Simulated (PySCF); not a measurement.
# Cl³⁺: ionisation energy in dyall-acv3z

Each state of chlorine is computed at each level; their differences give the ionisation energy. How far do the methods differ?

Program: PySCF 2.14.0. Level of theory: unrestricted determinants in a Gaussian basis, no spin-orbit coupling in the energies. These are calculated values, not measurements, unless marked.

## Step 1: The system

```
Element                                   : chlorine (Z = 17)
Basis                                     : dyall-acv3z
Hamiltonian                               : scalar relativity by spin-free X2C-1e
State 1                                   : Cl³⁺: [Ne] 3s2 3p2, high-spin 3P determinant
Needed too, but not shown                 : Cl²⁺ [Ne] 3s2 3p3 (4S)
Methods                                   : UHF, LDA, PBE, PBE0, r2SCAN, HSE06, PBEsol, BHandHLYP, MP2
Core shells frozen in the correlated runs : valence: [Ne]; valence and next inner shell: 1s2 (for Cl³⁺)
```

Outer shells as boxes (Hund's rule):

Cl3+ [Ne] 3s2 3p2
```
[Ne] core
3s [↑↓]
3p [↑ ][↑ ][  ]
```

One driver process ran all states and methods and kept the integrals in memory. Each run is shown as the PySCF script that is equivalent to it; the logs are those of the runs themselves. The driver starts from symmetry-adapted Hartree-Fock orbitals, holds the occupation by maximum overlap and uses a logarithmic radial grid for functionals, so a plain start would take other cycles.

The integrals over 113 functions and the set-up took 0.42 s of CPU time.

## Step 2: Cl³⁺

UHF:

Contents of input.py:

```python
from pyscf import gto, scf, dft, mp, cc
import basis_set_exchange as bse
mol = gto.M(atom="Cl 0 0 0", charge=3, spin=2, symmetry="D2h",
            basis=gto.basis.parse(bse.get_basis("dyall-acv3z", elements=["Cl"], fmt="nwchem")),
            nucmod="G")
mf = scf.UHF(mol).sfx2c1e()
mf.irrep_nelec = {'Ag': (3, 3), 'B1u': (2, 1), 'B2u': (2, 1), 'B3u': (1, 1)}
mf.kernel()
```

What it wrote:

```text
damping factor = 0
level_shift factor = 0
DIIS = <class 'pyscf.scf.diis.CDIIS'>
diis_start_cycle = 1
diis_space = 10
diis_damp = 0
SCF conv_tol = 1e-09
SCF conv_tol_grad = None
number electrons alpha = 8  beta = 6
cycle= 1 E= -458.209522605322  delta_E= -0.00531  |g|= 0.0318  |ddm|= 0.0503
cycle= 2 E= -458.21020962458  delta_E= -0.000687  |g|= 0.0121  |ddm|= 0.0176
cycle= 3 E= -458.21032523909  delta_E= -0.000116  |g|= 0.000537  |ddm|= 0.0104
cycle= 4 E= -458.210325363423  delta_E= -1.24e-07  |g|= 4.94e-05  |ddm|= 0.000322
cycle= 5 E= -458.210325364486  delta_E= -1.06e-09  |g|= 8.98e-06  |ddm|= 3.64e-05
cycle= 6 E= -458.210325364516  delta_E= -3.01e-11  |g|= 1.13e-06  |ddm|= 8.06e-06
converged SCF energy = -458.210325364516  <S^2> = 2.0101901  2S+1 = 3.0067857
```

CPU time 5 s on a shared host, the integrals not counted.

Orbital energies by shell (radii are means over both spins):

```
shell  electrons  mean orbital energy (eV)  spread (eV)  rms radius (bohr)
 1s α          1                   -2911.0            0              0.105
 1s β          1                   -2910.1            0              0.105
 2s α          1                   -335.65            0              0.477
 2s β          1                   -334.83            0              0.477
 2p α          3                   -265.10        0.799              0.450
 2p β          3                   -263.55        0.915              0.450
 3s α          1                   -69.542            0               1.50
 3s β          1                   -61.897            0               1.50
 3p α          2                   -53.024            0               1.63
```

⟨S²⟩ = 2.010, ⟨L²⟩ = 2.03.

Spin-orbit constants on these orbitals (cm⁻¹; bare nucleus, screened nucleus, mean field): 3p 994.0, 877.1, 816.5. To first order in LS coupling the lowest level has J = 0 and lies 0.101 eV below the centre of the term.

LDA:

input.py, as changed from the run before:

```diff
@@ -5,3 +5,3 @@
             nucmod="G")
-mf = scf.UHF(mol).sfx2c1e()
+mf = dft.UKS(mol, xc="LDA,VWN").sfx2c1e()
 mf.irrep_nelec = {'Ag': (3, 3), 'B1u': (2, 1), 'B2u': (2, 1), 'B3u': (1, 1)}
```

What it wrote:

```text
damping factor = 0
level_shift factor = 0
DIIS = <class 'pyscf.scf.diis.CDIIS'>
diis_start_cycle = 1
diis_space = 10
diis_damp = 0
SCF conv_tol = 1e-09
SCF conv_tol_grad = None
number electrons alpha = 8  beta = 6
XC functionals = LDA,VWN
    P. A. M. Dirac.,  Math. Proc. Cambridge Philos. Soc. 26, 376 (1930)
    F. Bloch.,  Z. Phys. 57, 545 (1929)
    S. H. Vosko, L. Wilk, and M. Nusair.,  Can. J. Phys. 58, 1200 (1980)
cycle= 1 E= -457.253209359567  delta_E= -0.0176  |g|= 0.0483  |ddm|= 0.0873
cycle= 2 E= -457.253302105215  delta_E= -9.27e-05  |g|= 0.0158  |ddm|= 0.0088
cycle= 3 E= -457.253314036118  delta_E= -1.19e-05  |g|= 0.00117  |ddm|= 0.00241
cycle= 4 E= -457.253314165504  delta_E= -1.29e-07  |g|= 9.94e-05  |ddm|= 0.000533
cycle= 5 E= -457.253314167197  delta_E= -1.69e-09  |g|= 7.7e-06  |ddm|= 6.88e-05
cycle= 6 E= -457.253314167213  delta_E= -1.59e-11  |g|= 3.86e-07  |ddm|= 5.43e-06
converged SCF energy = -457.253314167213  <S^2> = 2.0012572  2S+1 = 3.000838
```

CPU time 0.48 s on a shared host, the integrals not counted.

PBE:

input.py, as changed from the run before:

```diff
@@ -5,3 +5,3 @@
             nucmod="G")
-mf = dft.UKS(mol, xc="LDA,VWN").sfx2c1e()
+mf = dft.UKS(mol, xc="PBE").sfx2c1e()
 mf.irrep_nelec = {'Ag': (3, 3), 'B1u': (2, 1), 'B2u': (2, 1), 'B3u': (1, 1)}
```

What it wrote:

```text
damping factor = 0
level_shift factor = 0
DIIS = <class 'pyscf.scf.diis.CDIIS'>
diis_start_cycle = 1
diis_space = 10
diis_damp = 0
SCF conv_tol = 1e-09
SCF conv_tol_grad = None
number electrons alpha = 8  beta = 6
XC functionals = PBE
    J. P. Perdew, K. Burke, and M. Ernzerhof.,  Phys. Rev. Lett. 77, 3865 (1996)
    J. P. Perdew, K. Burke, and M. Ernzerhof.,  Phys. Rev. Lett. 78, 1396 (1997)
    J. P. Perdew, K. Burke, and M. Ernzerhof.,  Phys. Rev. Lett. 77, 3865 (1996)
    J. P. Perdew, K. Burke, and M. Ernzerhof.,  Phys. Rev. Lett. 78, 1396 (1997)
cycle= 1 E= -458.59489207133  delta_E= -0.0112  |g|= 0.0181  |ddm|= 0.132
cycle= 2 E= -458.594955773257  delta_E= -6.37e-05  |g|= 0.00442  |ddm|= 0.00915
cycle= 3 E= -458.594957843162  delta_E= -2.07e-06  |g|= 0.000839  |ddm|= 0.00109
cycle= 4 E= -458.594957986375  delta_E= -1.43e-07  |g|= 0.000102  |ddm|= 0.000385
cycle= 5 E= -458.594957989171  delta_E= -2.8e-09  |g|= 1.44e-05  |ddm|= 7.61e-05
cycle= 6 E= -458.594957989201  delta_E= -2.97e-11  |g|= 5.22e-07  |ddm|= 8.3e-06
converged SCF energy = -458.594957989201  <S^2> = 2.0027256  2S+1 = 3.0018165
```

It used 0.64 s of CPU time after the integrals (shared host).

PBE0:

input.py, as changed from the run before:

```diff
@@ -5,3 +5,3 @@
             nucmod="G")
-mf = dft.UKS(mol, xc="PBE").sfx2c1e()
+mf = dft.UKS(mol, xc="PBE0").sfx2c1e()
 mf.irrep_nelec = {'Ag': (3, 3), 'B1u': (2, 1), 'B2u': (2, 1), 'B3u': (1, 1)}
```

What it wrote:

```text
damping factor = 0
level_shift factor = 0
DIIS = <class 'pyscf.scf.diis.CDIIS'>
diis_start_cycle = 1
diis_space = 10
diis_damp = 0
SCF conv_tol = 1e-09
SCF conv_tol_grad = None
number electrons alpha = 8  beta = 6
XC functionals = PBE0
    C. Adamo and V. Barone.,  J. Chem. Phys. 110, 6158 (1999)
    M. Ernzerhof and G. E. Scuseria.,  J. Chem. Phys. 110, 5029 (1999)
cycle= 1 E= -458.626534906218  delta_E= -0.00742  |g|= 0.0164  |ddm|= 0.107
cycle= 2 E= -458.626652497497  delta_E= -0.000118  |g|= 0.00344  |ddm|= 0.00921
cycle= 3 E= -458.626659006085  delta_E= -6.51e-06  |g|= 0.000893  |ddm|= 0.00226
cycle= 4 E= -458.626659241167  delta_E= -2.35e-07  |g|= 0.000101  |ddm|= 0.000456
cycle= 5 E= -458.626659243453  delta_E= -2.29e-09  |g|= 3.71e-06  |ddm|= 5.16e-05
cycle= 6 E= -458.626659243454  delta_E= -1.71e-12  |g|= 3.15e-07  |ddm|= 1.71e-06
converged SCF energy = -458.626659243454  <S^2> = 2.003977  2S+1 = 3.0026501
```

It used 1.4 s of CPU time after the integrals (shared host).

r2SCAN:

input.py, as changed from the run before:

```diff
@@ -5,3 +5,3 @@
             nucmod="G")
-mf = dft.UKS(mol, xc="PBE0").sfx2c1e()
+mf = dft.UKS(mol, xc="R2SCAN").sfx2c1e()
 mf.irrep_nelec = {'Ag': (3, 3), 'B1u': (2, 1), 'B2u': (2, 1), 'B3u': (1, 1)}
```

What it wrote:

```text
damping factor = 0
level_shift factor = 0
DIIS = <class 'pyscf.scf.diis.CDIIS'>
diis_start_cycle = 1
diis_space = 10
diis_damp = 0
SCF conv_tol = 1e-09
SCF conv_tol_grad = None
number electrons alpha = 8  beta = 6
XC functionals = R2SCAN
    J. W. Furness, A. D. Kaplan, J. Ning, J. P. Perdew, and J. Sun.,  J. Phys. Chem. Lett. 11, 8208-8215 (2020)
    J. W. Furness, A. D. Kaplan, J. Ning, J. P. Perdew, and J. Sun.,  J. Phys. Chem. Lett. 11, 9248-9248 (2020)
    J. W. Furness, A. D. Kaplan, J. Ning, J. P. Perdew, and J. Sun.,  J. Phys. Chem. Lett. 11, 8208-8215 (2020)
    J. W. Furness, A. D. Kaplan, J. Ning, J. P. Perdew, and J. Sun.,  J. Phys. Chem. Lett. 11, 9248-9248 (2020)
cycle= 1 E= -458.737682473226  delta_E= -0.00855  |g|= 0.0184  |ddm|= 0.115
cycle= 2 E= -458.737848279416  delta_E= -0.000166  |g|= 0.00368  |ddm|= 0.0119
cycle= 3 E= -458.737856680444  delta_E= -8.4e-06  |g|= 0.000676  |ddm|= 0.00306
cycle= 4 E= -458.737856764546  delta_E= -8.41e-08  |g|= 0.00013  |ddm|= 0.000277
cycle= 5 E= -458.737856766232  delta_E= -1.69e-09  |g|= 1.91e-06  |ddm|= 3.82e-05
cycle= 6 E= -458.737856766232  delta_E= -4.55e-13  |g|= 1.84e-07  |ddm|= 3.84e-06
converged SCF energy = -458.737856766232  <S^2> = 2.0063058  2S+1 = 3.0042009
```

It used 1.4 s of CPU time after the integrals (shared host).

HSE06:

input.py, as changed from the run before:

```diff
@@ -5,3 +5,3 @@
             nucmod="G")
-mf = dft.UKS(mol, xc="R2SCAN").sfx2c1e()
+mf = dft.UKS(mol, xc="HSE06").sfx2c1e()
 mf.irrep_nelec = {'Ag': (3, 3), 'B1u': (2, 1), 'B2u': (2, 1), 'B3u': (1, 1)}
```

What it wrote:

```text
damping factor = 0
level_shift factor = 0
DIIS = <class 'pyscf.scf.diis.CDIIS'>
diis_start_cycle = 1
diis_space = 10
diis_damp = 0
SCF conv_tol = 1e-09
SCF conv_tol_grad = None
number electrons alpha = 8  beta = 6
XC functionals = HSE06
    J. Heyd, G. E. Scuseria, and M. Ernzerhof.,  J. Chem. Phys. 118, 8207 (2003)
    J. Heyd, G. E. Scuseria, and M. Ernzerhof.,  J. Chem. Phys. 124, 219906 (2006)
    A. V. Krukau, O. A. Vydrov, A. F. Izmaylov, and G. E. Scuseria.,  J. Chem. Phys. 125, 224106 (2006)
cycle= 1 E= -458.64661928638  delta_E= -0.00774  |g|= 0.0168  |ddm|= 0.108
cycle= 2 E= -458.646719529175  delta_E= -0.0001  |g|= 0.00344  |ddm|= 0.00872
cycle= 3 E= -458.646724223313  delta_E= -4.69e-06  |g|= 0.000918  |ddm|= 0.00182
cycle= 4 E= -458.646724466589  delta_E= -2.43e-07  |g|= 9.63e-05  |ddm|= 0.000463
cycle= 5 E= -458.646724468693  delta_E= -2.1e-09  |g|= 5.9e-06  |ddm|= 5.29e-05
cycle= 6 E= -458.646724468697  delta_E= -3.75e-12  |g|= 3.77e-07  |ddm|= 2.89e-06
converged SCF energy = -458.646724468697  <S^2> = 2.0039295  2S+1 = 3.0026185
```

CPU time 2 s on a shared host, the integrals not counted.

PBEsol:

input.py, as changed from the run before:

```diff
@@ -5,3 +5,3 @@
             nucmod="G")
-mf = dft.UKS(mol, xc="HSE06").sfx2c1e()
+mf = dft.UKS(mol, xc="PBEsol").sfx2c1e()
 mf.irrep_nelec = {'Ag': (3, 3), 'B1u': (2, 1), 'B2u': (2, 1), 'B3u': (1, 1)}
```

What it wrote:

```text
damping factor = 0
level_shift factor = 0
DIIS = <class 'pyscf.scf.diis.CDIIS'>
diis_start_cycle = 1
diis_space = 10
diis_damp = 0
SCF conv_tol = 1e-09
SCF conv_tol_grad = None
number electrons alpha = 8  beta = 6
XC functionals = PBEsol
    J. P. Perdew, A. Ruzsinszky, G. I. Csonka, O. A. Vydrov, G. E. Scuseria, L. A. Constantin, X. Zhou, and K. Burke.,  Phys. Rev. Lett. 100, 136406 (2008)
    J. P. Perdew, A. Ruzsinszky, G. I. Csonka, O. A. Vydrov, G. E. Scuseria, L. A. Constantin, X. Zhou, and K. Burke.,  Phys. Rev. Lett. 100, 136406 (2008)
cycle= 1 E= -457.901129901218  delta_E= -0.0123  |g|= 0.0326  |ddm|= 0.114
cycle= 2 E= -457.901206523394  delta_E= -7.66e-05  |g|= 0.0109  |ddm|= 0.00821
cycle= 3 E= -457.901212859342  delta_E= -6.34e-06  |g|= 0.000835  |ddm|= 0.00175
cycle= 4 E= -457.901213023958  delta_E= -1.65e-07  |g|= 0.00011  |ddm|= 0.000458
cycle= 5 E= -457.901213027252  delta_E= -3.29e-09  |g|= 1.2e-05  |ddm|= 7.71e-05
cycle= 6 E= -457.901213027276  delta_E= -2.44e-11  |g|= 4.34e-07  |ddm|= 7.04e-06
converged SCF energy = -457.901213027276  <S^2> = 2.0022642  2S+1 = 3.0015091
```

It used 0.63 s of CPU time after the integrals (shared host).

BHandHLYP:

input.py, as changed from the run before:

```diff
@@ -5,3 +5,3 @@
             nucmod="G")
-mf = dft.UKS(mol, xc="PBEsol").sfx2c1e()
+mf = dft.UKS(mol, xc="BHANDHLYP").sfx2c1e()
 mf.irrep_nelec = {'Ag': (3, 3), 'B1u': (2, 1), 'B2u': (2, 1), 'B3u': (1, 1)}
```

What it wrote:

```text
damping factor = 0
level_shift factor = 0
DIIS = <class 'pyscf.scf.diis.CDIIS'>
diis_start_cycle = 1
diis_space = 10
diis_damp = 0
SCF conv_tol = 1e-09
SCF conv_tol_grad = None
number electrons alpha = 8  beta = 6
XC functionals = BHANDHLYP
    A. D. Becke.,  J. Chem. Phys. 98, 1372 (1993)
    Defined through Gaussian implementation.
cycle= 1 E= -458.79543241546  delta_E= -0.00565  |g|= 0.0181  |ddm|= 0.071
cycle= 2 E= -458.795603370471  delta_E= -0.000171  |g|= 0.00426  |ddm|= 0.0101
cycle= 3 E= -458.795616312089  delta_E= -1.29e-05  |g|= 0.000728  |ddm|= 0.0032
cycle= 4 E= -458.795616516285  delta_E= -2.04e-07  |g|= 0.000116  |ddm|= 0.000418
cycle= 5 E= -458.795616518431  delta_E= -2.15e-09  |g|= 1.9e-06  |ddm|= 4.17e-05
cycle= 6 E= -458.795616518432  delta_E= -7.96e-13  |g|= 9.03e-08  |ddm|= 1.37e-06
converged SCF energy = -458.795616518432  <S^2> = 2.0047002  2S+1 = 3.0031319
```

CPU time 1.4 s on a shared host, the integrals not counted.

MP2 (valence):

input.py, as changed from the run before:

```diff
@@ -5,4 +5,5 @@
             nucmod="G")
-mf = dft.UKS(mol, xc="BHANDHLYP").sfx2c1e()
+mf = scf.UHF(mol).sfx2c1e()
 mf.irrep_nelec = {'Ag': (3, 3), 'B1u': (2, 1), 'B2u': (2, 1), 'B3u': (1, 1)}
 mf.kernel()
+mp.UMP2(mf, frozen=5).kernel()
```

No log was kept for this step.

It used 0.59 s of CPU time after the integrals (shared host).

With 4 electrons correlated, the MP2 correlation energy is -0.07566 hartree (-0.01231 same spin, -0.06335 opposite spin); the SCS form gives -0.08013. Largest pairs of shells: 3s-3p -0.0478, 3s-3s -0.0200, 3p-3p -0.0078.

## Step 3: Cl³⁺, continued

MP2 (valence and next inner shell):

input.py: that of step 2 with these lines changed.

```diff
@@ -8,2 +8,2 @@
 mf.kernel()
-mp.UMP2(mf, frozen=5).kernel()
+mp.UMP2(mf, frozen=1).kernel()
```

The driver printed no log here.

CPU time 0.81 s on a shared host, the integrals not counted.

With 12 electrons correlated, the MP2 correlation energy is -0.38795 hartree (-0.09974 same spin, -0.28822 opposite spin); the SCS form gives -0.37911. Largest pairs of shells: 2p-2p -0.1892, 2s-2p -0.0579, 3s-3p -0.0479, 2p-3s -0.0265, 2p-3p -0.0215.

Radial density 4πr²ρ of Cl³⁺ at UHF:

```
r (bohr)   density  spin density
 0.00143    0.0955         0.000
 0.00241     0.252         0.000
 0.00405     0.651         0.000
 0.00682      1.63         0.000
  0.0115      3.83         0.000
  0.0193      8.13         0.001
  0.0324      14.5         0.004
  0.0546      19.5         0.022
  0.0918      17.2         0.092
   0.154      13.1         0.270
   0.260      18.2         0.387
   0.437      15.5         0.056
   0.735      4.34         0.349
    1.24      3.44         1.568
    2.08      1.20         0.664
    3.50    0.0343         0.024
    5.88  2.76e-05         0.000
```

## Step 4: The energy differences

Ionisation energy: Cl²⁺ [Ne] 3s2 3p3 (4S) → Cl³⁺ [Ne] 3s2 3p2 (3P).

```
                                method  value (eV)  less the reference (eV)
                                   UHF      38.956                   -0.945
                                   LDA      39.662                   -0.239
                                   PBE      39.571                   -0.331
                                  PBE0      39.653                   -0.248
                                r2SCAN      39.831                   -0.070
                                 HSE06      39.637                   -0.264
                                PBEsol      39.547                   -0.354
                             BHandHLYP      39.434                   -0.467
                         MP2 (valence)      39.623                   -0.278
                     SCS-MP2 (valence)      39.421                   -0.480
    MP2 (valence and next inner shell)      39.683                   -0.219
SCS-MP2 (valence and next inner shell)      39.475                   -0.426
```

Reference: 39.8 ± 0.11 eV (semi-empirical (NIST evaluation); NIST Atomic Spectra Database, ionization energies). A first-order spin-orbit estimate (lowest level to lowest level, LS coupling) adds -0.101 eV; the last energy column includes it. Errors of the correlated levels include the incompleteness of this basis and the frozen core.

The differences also use runs on Cl²⁺ [Ne] 3s2 3p3 (4S), which are not shown here.

## Step 5: Summary of results

```
               quantity                                                                            value
ionisation energy, Cl²⁺  UHF 38.956, MP2 (valence and next inner shell) 39.683 eV; reference 39.8 ± 0.11
```

What this shows: The methods span 0.875 eV, from UHF (38.956) to r2SCAN (39.831). The reference is uncertain or not like for like (spin-orbit coupling or other relativistic terms), so no ranking of close methods is drawn. All values hold for this basis alone; no basis-set limit was taken.
